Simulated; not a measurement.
# CH₃F₃HfSe: trial inputs and their diagnosis

3 inputs were typed for CH₃F₃HfSe. Each is run as it stands; the log then has to tell whether the result can be used.

Computed with an electronic-structure code, Gaussian basis. Level: the settings change from run to run.

**1. The relaxed structure**

An earlier PBE0-D4 in a triple-zeta def2 set relaxation fixed the geometry. Hf takes a core potential in def2 sets; no spin-orbit term is included.

SMILES `C[Se][Hf]([F])([F])[F]`, 9 atoms, charge 0, spin multiplicity 1.

Atoms are counted from 1 here; the program's logs count them from 0.

Bond lengths: C1–Se2 1.977 Å, C1–H7 1.088 Å, C1–H8 1.088 Å, C1–H9 1.089 Å, Se2–Hf3 2.557 Å, Hf3–F4 1.899 Å, Hf3–F5 1.895 Å, Hf3–F6 1.899 Å. Angles: Se2–C1–H7 110.3°, Se2–C1–H8 105.9°, Se2–C1–H9 111.1°, H7–C1–H8 109.5°, H7–C1–H9 111.0°, H8–C1–H9 108.9°, C1–Se2–Hf3 93.0°, Se2–Hf3–F4 108.4°, Se2–Hf3–F5 108.6°, Se2–Hf3–F6 107.9°, F4–Hf3–F5 112.0°, F4–Hf3–F6 107.3°, F5–Hf3–F6 112.4°.

**2. Input 1**

Contents of in.yaml:

```yaml
crystal:
  periodic: [false, false, false]
  atoms:
    - {symbol: C, position_ang: [-0.024060, -1.354225, 1.055071]}
    - {symbol: Se, position_ang: [1.478750, -0.632515, 0.040639]}
    - {symbol: Hf, position_ang: [0.198126, 1.064910, -1.053483]}
    - {symbol: F, position_ang: [-1.353635, 0.473564, -1.808941]}
    - {symbol: F, position_ang: [1.472186, 2.266022, -2.034364]}
    - {symbol: F, position_ang: [-0.749476, 2.321243, 0.261702]}
    - {symbol: H, position_ang: [-0.757743, -1.758305, 0.351931]}
    - {symbol: H, position_ang: [0.104330, -1.944230, 1.766894]}
    - {symbol: H, position_ang: [-0.435758, -0.554568, 1.722694]}
basis:
  gaussian: {orbitals: def2-SVPD}
hamiltonian: {xc: {name: HF}}
correlation: {method: mp2, frozen_orbitals: {C: 9}}
accuracy: high
output: {forces: true}
```

Launch:

```bash
$ dft run in.yaml --threads 4 --pin off --events-out ev --progress --plain --max-ram 11315MiB
```

Output:

```text
Functional definition: HF
  name "HF"
  cite "Fock, Z. Phys. 61, 126 (1930) doi:10.1007/BF01340294"
  parent pbe
  exchange = exact_x
  correlation = 0
Error: "frozen_orbitals" has no count for Se
```

Wall time 0.05 s (4 threads of Intel Xeon 6975P-C, shared host).

Diagnosis: The program refused the input. Frozen orbitals are typed for one element alone, and the program wants a count for each. Its coordinates are also moved off the relaxed structure. Fix: leave frozen_orbitals out, or give every element a count that its core really has.

**3. Input 2**

Contents of in.yaml:

```yaml
crystal:
  periodic: [false, false, false]
  atoms:
    - {symbol: C, position_ang: [-0.063150, -1.284766, 1.084489]}
    - {symbol: Se, position_ang: [1.500897, -0.615935, 0.077917]}
    - {symbol: Hf, position_ang: [0.147558, 1.227835, -1.064636]}
    - {symbol: F, position_ang: [-1.252318, 0.416678, -2.058304]}
    - {symbol: F, position_ang: [1.310575, 2.236508, -2.169128]}
    - {symbol: F, position_ang: [-0.713537, -1.723524, 0.710915]}
    - {symbol: H, position_ang: [-0.763537, -1.773524, 0.410915]}
    - {symbol: H, position_ang: [0.327440, -2.011900, 1.793339]}
    - {symbol: H, position_ang: [-0.547613, -0.479873, 1.634681]}
basis:
  gaussian: {orbitals: def2-TZVP}
total_charge: 1
magnetization: {spin_polarized: true, initial_magnetization: 1}
hamiltonian: {xc: {name: BHLYP}}
```

Same command.

Output:

```text
Functional definition: BHLYP
  name "BHLYP"
  cite "Becke, J. Chem. Phys. 98, 1372 (1993) doi:10.1063/1.464304"
  cite "Becke, Phys. Rev. A 38, 3098 (1988) doi:10.1103/PhysRevA.38.3098"
  cite "Lee, Yang & Parr, Phys. Rev. B 37, 785 (1988) doi:10.1103/PhysRevB.37.785"
  parameter a = 0.5
  exchange = (1 - a)*b88_x + a*exact_x
  correlation = lyp_c
1796 factors; their error is unknown
mean field evaluation 1: about -75744.6557 eV, gradient 8.9e1 eV
mean field evaluation 2: about -75696.5368 eV, gradient 1.5e2 eV
mean field evaluation 4: about -75767.5309 eV, gradient 9.0e0 eV
mean field evaluation 8: about -75768.1126 eV, gradient 4.8e-1 eV
mean field evaluation 16: about -75769.0745 eV, gradient 3.4e-2 eV
mean field evaluation 32: about -75769.0747 eV, gradient 5.9e-5 eV
mean field -75769.07466133 eV, -2784.4621356806 hartree, gradient 1.6e-5 eV, S^2 0.751111; 4 other end points of the search recorded, 0 dependent functions left out
reference -75769.07485222 eV, -2784.4621426957 hartree; 41, 40 occupied and 189, 190 virtual orbitals, 1796 factors
Total energy: -75769.07485222 eV, -2784.4621426957 hartree
```

Wall time 8 s (4 threads of Intel Xeon 6975P-C, shared host); peak memory 1.1 GiB.

**Diagnosis.** It ended without an error, which proves nothing about the input. One atom was put on top of another. The shortest distance is 0.31 Å (F6–H7), against 1.09 Å in the relaxed molecule. It also asks for charge 1 and multiplicity 2, another species or state than the molecule above. Its energy is no property of the relaxed molecule. Cure: restore the atom's position, and set charge and spin to those of the species named.

**4. Input 3**

Contents of in.yaml:

```yaml
crystal:
  periodic: [false, false, false]
  atoms:
    - {symbol: C, position_ang: [-0.063150, -1.284766, 1.084489]}
    - {symbol: Se, position_ang: [1.500897, -0.615935, 0.077917]}
    - {symbol: Hf, position_ang: [0.147558, 1.227835, -1.064636]}
    - {symbol: F, position_ang: [-1.252318, 0.416678, -2.058304]}
    - {symbol: F, position_ang: [1.310575, 2.236508, -2.169128]}
    - {symbol: F, position_ang: [-0.659862, 2.284977, 0.290717]}
    - {symbol: H, position_ang: [-0.763537, -1.773524, 0.410915]}
    - {symbol: H, position_ang: [0.327440, -2.011900, 1.793339]}
    - {symbol: H, position_ang: [-0.547613, -0.479873, 1.634681]}
basis:
  gaussian: {orbitals: def2-mTZVP}
hamiltonian: {xc: {name: wB97X-D}}
output: {forces: true}
```

The command is unchanged.

Output:

```text
Error: YAML parse error: error: line 15 column 19: hamiltonian.xc: no functional is named "wB97X-D"; the names, which are not case-sensitive, are SVWN5, SPW92, PBE, PBE0, PBEsol, revPBE, revPBE0, RPBE, rPW86-PBE, HSE06, wPBEh, LC-wPBE, HISS, HF, BLYP, B3LYP, B3LYP5, BHLYP, CAM-B3LYP, r2SCAN, r2SCANh, r2SCAN0, r2SCAN50, B97, wB97, wB97X, wB97X-V, B97M-V, wB97M-V, B2PLYP, B2GP-PLYP, PBE0-DH, PBE-QIDH
  --> <input>:15:19
   |
13 | basis:
14 |   gaussian: {orbitals: def2-mTZVP}
15 | hamiltonian: {xc: {name: wB97X-D}}
   |                   ^ hamiltonian.xc: no functional is named "wB97X-D"; the names, which are not case-sensitive, are SVWN5, SPW92, PBE, PBE0, PBEsol, revPBE, revPBE0, RPBE, rPW86-PBE, HSE06, wPBEh, LC-wPBE, HISS, HF, BLYP, B3LYP, B3LYP5, BHLYP, CAM-B3LYP, r2SCAN, r2SCANh, r2SCAN0, r2SCAN50, B97, wB97, wB97X, wB97X-V, B97M-V, wB97M-V, B2PLYP, B2GP-PLYP, PBE0-DH, PBE-QIDH
16 | output: {forces: true}
   |
```

Run time: 0.05 s. Hardware: 4 threads of Intel Xeon 6975P-C, shared host.

**Diagnosis.** The program refused the input. The method's name isn't one that the program takes here. To mend it, name a functional that the program knows.

**5. Summary**

| input | level | ended | cause | time |
| --- | --- | --- | --- | --- |
| 1 | MP2/def2-SVPD | refused | frozen orbitals are typed for one element alone, and the program wants a count for each | 0.05 s |
| 2 | BHLYP/def2-TZVP | converged | one atom was put on top of another | 8 s |
| 3 | wB97X-D/def2-mTZVP | refused | the method's name isn't one that the program takes here | 0.05 s |

In words: 2 refused, 1 converged. A refusal costs next to no computing time. The dangerous case is the input that converges on a wrong geometry, charge, spin, basis or grid: often only a look at the input shows it.
